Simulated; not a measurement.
# H₂ on a SiC(100) slab cut from the P6_3mc phase: a line through an energy map, part 2 of 2

One line of a two-coordinate grid on H₂ on a SiC(100) slab cut from the P6_3mc phase (16 atoms of substrate and one adsorbate in a 2 × 1 cell): height of the H2 axis above the plane of C15 is varied, at distance H17-H18 = 1.181 Å.

DFT LDA, scalar-relativistic, plane waves, PAW.

### Step 6. Point (1.181 Å, 1.73 Å)

Contents of input.yaml:

```yaml
crystal:
  lattice:
    - [6.1126145963, 0.0, 0.0]
    - [0.0, 5.0163291813, 0.0]
    - [0.0, 0.0, 21.4250251324]
  atoms:
    - { symbol: Si, position: [0.0, 0.9953970937, 0.186697564] }
    - { symbol: Si, position: [0.5, 0.9953970937, 0.186697564] }
    - { symbol: C, position: [0.0, 0.6196029063, 0.186697564] }
    - { symbol: C, position: [0.5, 0.6196029063, 0.186697564] }
    - { symbol: Si, position: [0.25, 0.4953970937, 0.227877442] }
    - { symbol: Si, position: [0.75, 0.4953970937, 0.227877442] }
    - { symbol: C, position: [0.25, 0.1196029063, 0.227877442] }
    - { symbol: C, position: [0.75, 0.1196029063, 0.227877442] }
    - { symbol: Si, position: [0.25, 0.9933394623, 0.3138679432] }
    - { symbol: Si, position: [0.75, 0.9933394623, 0.3138679432] }
    - { symbol: C, position: [0.25, 0.6245248121, 0.3140845904] }
    - { symbol: C, position: [0.75, 0.6245248121, 0.3140845904] }
    - { symbol: Si, position: [0.0, 0.4657447851, 0.3396025631] }
    - { symbol: Si, position: [0.5, 0.4657447851, 0.3396025631] }
    - { symbol: C, position: [0.0, 0.1236384346, 0.3465585261] }
    - { symbol: C, position: [0.5, 0.1236384346, 0.3465585261] }
    - { symbol: H, position: [0.9166666667, 0.6202537837, 0.4273052226] }
    - { symbol: H, position: [0.9166666667, 0.8556849042, 0.4273052226] }
basis:
  ecutwfc: 420
kpoints:
  mp_grid: { grid: [5, 6, 1] }
hamiltonian:
  xc: lda
  pseudopotentials: { kind: paw, paw: { folder: soft_1 } }
scf:
  occupations: { method: gaussian, width: 0.05 }
output:
  forces: true
  eigenvalues: true
efield:
  axis: 3
  dipole_correction: true
  ramp_width: 0.04
```

Started as:

```sh
dft run input.yaml --threads 1 --pin off --max-ram 3072MiB --backend cpu --events-out ev --progress --plain --runs-dir out
```

Output, cut to the lines that bear on the results:

```text
Warning: <dir> the record states the generating functional pbe (its physics header spells it `PBE`), which answers neither for hamiltonian.xc's functional nor for the lda family's — results may be inconsistent (PPs are generated against a specific XC)
[...]
Warning: RAYON_NUM_THREADS=1 ignored (pool sized by the plan → 1); use --threads N
[...]
Pseudopotentials: kind: paw
Pseudopotential: Si, paw, valence charge 4, recommended cutoff 420 eV (normal), <dir>
Pseudopotential: C, paw, valence charge 4, recommended cutoff 420 eV (normal), <dir>
Pseudopotential: H, paw, valence charge 1, recommended cutoff 420 eV (normal), <dir>
Functional definition: SPW92
[...]
Crystal: 18 atoms, lattice volume = 656.953 Å³
Basis set: ecut = 420 eV, 12819 PW (Γ)
Bands: 51, of which v1, the nominal top of the filled ones, is band 33 counted from 1 (32 counted from 0)
Symmetry: 1 space group operations
Space group: P1 (ITA 1), of the structure as read, at distance tolerance 8.7e-5 Å
k-points: 16 of 30 (time reversal used)
[...]
SCF iter  11: F=-6836.451883 eV  HF=-6836.451883 eV  |F-HF|=4.09e-8  |Δ(HF+E_count)|=   1.51e-7  Δρ=1.29e-6  dr2=1.25e-8  ethr=1.52e-10  p=0.047 e·Å  D=1.29e-2 V/Å  ΔV_dip=-0.28 eV  dr2_dipole=3.02e-10  V_vac-E_F(+/−)=4.84/5.11 eV  ⟨swp⟩=31.1  Hψ=8418  notcnv=0
[...]
SCF converged after 11 iterations
Free energy (F): -6836.451883 eV
[...]
E sigma→0 (E₀):  -6836.451883 eV
Fermi energy:    -1.124441 eV
Dipole field:    D = 0.012893 V/Å  (p = 0.046808 e·Å, saw-weighted, corrected)
Work function:   Φ+ = 4.8356 eV   Φ− = 5.1119 eV
Levels:          The Fermi level and band energies are counted from a zero that moves with the ramp; work functions are not
[...]
--- Forces (eV/Å), atoms counted from 1 ---
  atom   1  Si    -0.02080392    -2.26051204     2.22288361
  atom   2  Si     0.02526889    -2.25421069     2.19623043
  atom   3  C      0.00875694     1.36249844     1.44938063
  atom   4  C     -0.03050128     1.34375400     1.43128966
  atom   5  Si     0.03120776     0.76742074    -2.68717705
  atom   6  Si    -0.07066340     0.81611095    -2.55758333
  atom   7  C     -0.04707561     0.21032542    -0.99980815
  atom   8  C      0.02152682     0.19507343    -1.06740475
[...]
--- Band table (eV; the first three rows and the last of 16) ---
[...]
```

Run time: 73 s. Hardware: 1 thread of Arm Neoverse V2, shared host; peak memory 0.77 GiB.

From the log: gap on the mesh 0.67 eV (a mesh can miss band crossings, so it may be none); dipole along +c 0.047 e·Å per cell.

### Step 7. Point (1.181 Å, 2.05 Å)

Changes to input.yaml since step 6:

```diff
@@ -22,4 +22,4 @@
     - { symbol: C, position: [0.5, 0.1236384346, 0.3465585261] }
-    - { symbol: H, position: [0.9166666667, 0.6202537837, 0.4273052226] }
-    - { symbol: H, position: [0.9166666667, 0.8556849042, 0.4273052226] }
+    - { symbol: H, position: [0.9166666667, 0.6202537837, 0.4422410277] }
+    - { symbol: H, position: [0.9166666667, 0.8556849042, 0.4422410277] }
 basis:
```

Started as:

```sh
dft run input.yaml --threads 1 --pin off --max-ram 3072MiB --backend cpu --events-out ev --progress --plain --runs-dir out
```

Output, cut to the lines that bear on the results:

```text
[...]
SCF converged after 11 iterations
Free energy (F): -6836.268450 eV
[...]
E sigma→0 (E₀):  -6836.268450 eV
Fermi energy:    -1.100735 eV
Dipole field:    D = 0.012012 V/Å  (p = 0.043610 e·Å, saw-weighted, corrected)
Work function:   Φ+ = 4.8187 eV   Φ− = 5.0760 eV
Levels:          The Fermi level and band energies are counted from a zero that moves with the ramp; work functions are not
[...]
--- Forces (eV/Å), atoms counted from 1 ---
  atom   1  Si    -0.01194487    -2.26276513     2.24192120
  atom   2  Si     0.01512716    -2.26013182     2.23953543
  atom   3  C      0.00378580     1.36185198     1.44131176
  atom   4  C     -0.01530015     1.34965340     1.44170299
  atom   5  Si     0.00755722     0.74165319    -2.64608335
  atom   6  Si    -0.02088362     0.76952458    -2.57438114
  atom   7  C     -0.02322915     0.20520826    -1.05582973
  atom   8  C      0.01277332     0.19953535    -1.09152064
[...]
--- Band table (eV; the first three rows and the last of 16) ---
[...]
```

Run time: 72 s. Hardware: 1 thread of Arm Neoverse V2, shared host; peak memory 0.76 GiB.

This gives gap on the mesh 0.60 eV (a mesh can miss band crossings, so it may be none); dipole along +c 0.044 e·Å per cell.

### Step 8. Grid point (1.181 Å, 2.60 Å)

Changes to input.yaml since step 7:

```diff
@@ -22,4 +22,4 @@
     - { symbol: C, position: [0.5, 0.1236384346, 0.3465585261] }
-    - { symbol: H, position: [0.9166666667, 0.6202537837, 0.4422410277] }
-    - { symbol: H, position: [0.9166666667, 0.8556849042, 0.4422410277] }
+    - { symbol: H, position: [0.9166666667, 0.6202537837, 0.4679119427] }
+    - { symbol: H, position: [0.9166666667, 0.8556849042, 0.4679119427] }
 basis:
```

Started as:

```sh
dft run input.yaml --threads 1 --pin off --max-ram 3072MiB --backend cpu --events-out ev --progress --plain --runs-dir out
```

Output, cut to the lines that bear on the results:

```text
[...]
SCF converged after 10 iterations
Free energy (F): -6836.060328 eV
[...]
E sigma→0 (E₀):  -6836.060328 eV
Fermi energy:    -1.096198 eV
Dipole field:    D = 0.011168 V/Å  (p = 0.040545 e·Å, saw-weighted, corrected)
Work function:   Φ+ = 4.8236 eV   Φ− = 5.0628 eV
Levels:          The Fermi level and band energies are counted from a zero that moves with the ramp; work functions are not
[...]
--- Forces (eV/Å), atoms counted from 1 ---
  atom   1  Si    -0.00446843    -2.26258676     2.26039281
  atom   2  Si     0.00565146    -2.26216537     2.26644694
  atom   3  C      0.00083873     1.35781469     1.43725748
  atom   4  C     -0.00377039     1.35376206     1.44019065
  atom   5  Si    -0.00147934     0.72552647    -2.61649925
  atom   6  Si     0.00011537     0.73349642    -2.59622675
  atom   7  C     -0.00637663     0.20065434    -1.09132086
  atom   8  C      0.00433686     0.19981157    -1.10301038
[...]
--- Band table (eV; the first three rows and the last of 16) ---
[...]
```

It took 70 s on 1 thread of Arm Neoverse V2, shared host; peak memory 0.76 GiB.

Read from this run: gap on the mesh 0.56 eV (a mesh can miss band crossings, so it may be none); dipole along +c 0.041 e·Å per cell.

### Step 9. Point (1.181 Å, 3.00 Å)

Changes to input.yaml since step 8:

```diff
@@ -22,4 +22,4 @@
     - { symbol: C, position: [0.5, 0.1236384346, 0.3465585261] }
-    - { symbol: H, position: [0.9166666667, 0.6202537837, 0.4679119427] }
-    - { symbol: H, position: [0.9166666667, 0.8556849042, 0.4679119427] }
+    - { symbol: H, position: [0.9166666667, 0.6202537837, 0.4865816991] }
+    - { symbol: H, position: [0.9166666667, 0.8556849042, 0.4865816991] }
 basis:
```

Started as:

```sh
dft run input.yaml --threads 1 --pin off --max-ram 3072MiB --backend cpu --events-out ev --progress --plain --runs-dir out
```

Output, cut to the lines that bear on the results:

```text
[...]
SCF converged after 10 iterations
Free energy (F): -6835.972749 eV
[...]
E sigma→0 (E₀):  -6835.972749 eV
Fermi energy:    -1.102366 eV
Dipole field:    D = 0.010316 V/Å  (p = 0.037453 e·Å, saw-weighted, corrected)
Work function:   Φ+ = 4.8425 eV   Φ− = 5.0635 eV
Levels:          The Fermi level and band energies are counted from a zero that moves with the ramp; work functions are not
[...]
--- Forces (eV/Å), atoms counted from 1 ---
  atom   1  Si    -0.00211014    -2.26204818     2.26580008
  atom   2  Si     0.00257924    -2.26149959     2.27076085
  atom   3  C      0.00033223     1.35591161     1.43677523
  atom   4  C     -0.00127431     1.35409983     1.43784775
  atom   5  Si    -0.00131117     0.72224363    -2.61070163
  atom   6  Si     0.00119733     0.72487299    -2.60369426
  atom   7  C     -0.00261133     0.19909539    -1.09787736
  atom   8  C      0.00194895     0.19882887    -1.10313848
[...]
--- Band table (eV; the first three rows and the last of 16) ---
[...]
```

It took 72 s on 1 thread of Arm Neoverse V2, shared host; peak memory 0.77 GiB.

This gives gap on the mesh 0.56 eV (a mesh can miss band crossings, so it may be none); dipole along +c 0.037 e·Å per cell.

### Step 10. The run at (1.181 Å, 3.60 Å)

Changes to input.yaml since step 9:

```diff
@@ -22,4 +22,4 @@
     - { symbol: C, position: [0.5, 0.1236384346, 0.3465585261] }
-    - { symbol: H, position: [0.9166666667, 0.6202537837, 0.4865816991] }
-    - { symbol: H, position: [0.9166666667, 0.8556849042, 0.4865816991] }
+    - { symbol: H, position: [0.9166666667, 0.6202537837, 0.5145863337] }
+    - { symbol: H, position: [0.9166666667, 0.8556849042, 0.5145863337] }
 basis:
```

Started as:

```sh
dft run input.yaml --threads 1 --pin off --max-ram 3072MiB --backend cpu --events-out ev --progress --plain --runs-dir out
```

Output, cut to the lines that bear on the results:

```text
Warning: <dir> the record states the generating functional pbe (its physics header spells it `PBE`), which answers neither for hamiltonian.xc's functional nor for the lda family's — results may be inconsistent (PPs are generated against a specific XC)
[...]
Warning: RAYON_NUM_THREADS=1 ignored (pool sized by the plan → 1); use --threads N
[...]
[... 5 set-up lines as earlier in the session ...]
[...]
Crystal: 18 atoms, lattice volume = 656.953 Å³
Basis set: ecut = 420 eV, 12819 PW (Γ)
Bands: 51, of which v1, the nominal top of the filled ones, is band 33 counted from 1 (32 counted from 0)
[... 2 set-up lines as earlier in the session ...]
k-points: 16 of 30 (time reversal used)
[...]
SCF iter  10: F=-6835.899851 eV  HF=-6835.899851 eV  |F-HF|=1.17e-7  |Δ(HF+E_count)|=   8.25e-7  Δρ=3.10e-6  dr2=7.25e-8  ethr=1.52e-10  p=0.033 e·Å  D=9.11e-3 V/Å  ΔV_dip=-0.20 eV  dr2_dipole=8.78e-12  V_vac-E_F(+/−)=4.87/5.07 eV  ⟨swp⟩=29.8  Hψ=8810  notcnv=0
[...]
SCF converged after 10 iterations
Free energy (F): -6835.899851 eV
[...]
E sigma→0 (E₀):  -6835.899851 eV
Fermi energy:    -1.109965 eV
Dipole field:    D = 0.009107 V/Å  (p = 0.033063 e·Å, saw-weighted, corrected)
Work function:   Φ+ = 4.8699 eV   Φ− = 5.0650 eV
Levels:          The Fermi level and band energies are counted from a zero that moves with the ramp; work functions are not
[...]
--- Forces (eV/Å), atoms counted from 1 ---
  atom   1  Si    -0.00061116    -2.26135062     2.26876286
  atom   2  Si     0.00070505    -2.26079443     2.27148686
  atom   3  C      0.00012387     1.35449182     1.43675184
  atom   4  C     -0.00026844     1.35390804     1.43660631
  atom   5  Si    -0.00047386     0.72054047    -2.60915628
  atom   6  Si     0.00051135     0.72090261    -2.60793142
  atom   7  C     -0.00089063     0.19793741    -1.10053271
  atom   8  C      0.00073297     0.19781222    -1.10213545
[...]
--- Band table (eV; the first three rows and the last of 16) ---
[...]
```

It took 72 s on 1 thread of Arm Neoverse V2, shared host; peak memory 0.77 GiB.

This gives gap on the mesh 0.56 eV (a mesh can miss band crossings, so it may be none); dipole along +c 0.033 e·Å per cell.

### Step 11. What came out

What follows sums up all 2 parts.

| height of the H2 axis above the plane of C15 (Å) | step | energy (eV) | slope (eV per Å) | band gap on the k-mesh (eV) | dipole moment (e·Å) |
| --- | --- | --- | --- | --- | --- |
| 0.45 | 3 | 4.66 | −14.3 | 0.42 | 0.088 |
| 0.77 | 4 | 1.35 | −6.6 | 0.53 | 0.084 |
| 1.09 | – | 0.14 | −1.6 | 0.61 | 0.072 |
| 1.41 | 5 | 0.00 | 0.3 | 0.67 | 0.056 |
| 1.73 | 6 | 0.17 | 0.6 | 0.67 | 0.047 |
| 2.05 | 7 | 0.35 | 0.5 | 0.60 | 0.044 |
| 2.60 | 8 | 0.56 | 0.3 | 0.56 | 0.041 |
| 3.00 | 9 | 0.65 | 0.2 | 0.56 | 0.037 |
| 3.60 | 10 | 0.72 | 0.1 | 0.56 | 0.033 |

Energies count from the lowest point of the line. Rows without a step come from runs not printed here or follow by symmetry. Slopes come from the forces (and the stress, where the cell changes), not from differences of energies.

In words: The lowest point computed on the line is at 1.41 Å. The highest point computed, at 0.45 Å, lies 4.66 eV above the lowest. This is one cut through a surface in two coordinates; the map's lowest point lies off it. The runs have no spin polarisation; an open-shell atom or a torn bond's fragment regains its moment more than about 2.3 Å from its partners, so points where that holds lie too high, by up to some tenths of an eV; an intact closed-shell molecule is not affected. Where forces pass 15 eV/Å atoms stand far too close, the PAW spheres overlap strongly and those numbers are rough.

These are semilocal Kohn-Sham gaps, which aren't the measured quantity. Such gaps usually fall short of the measured ones.
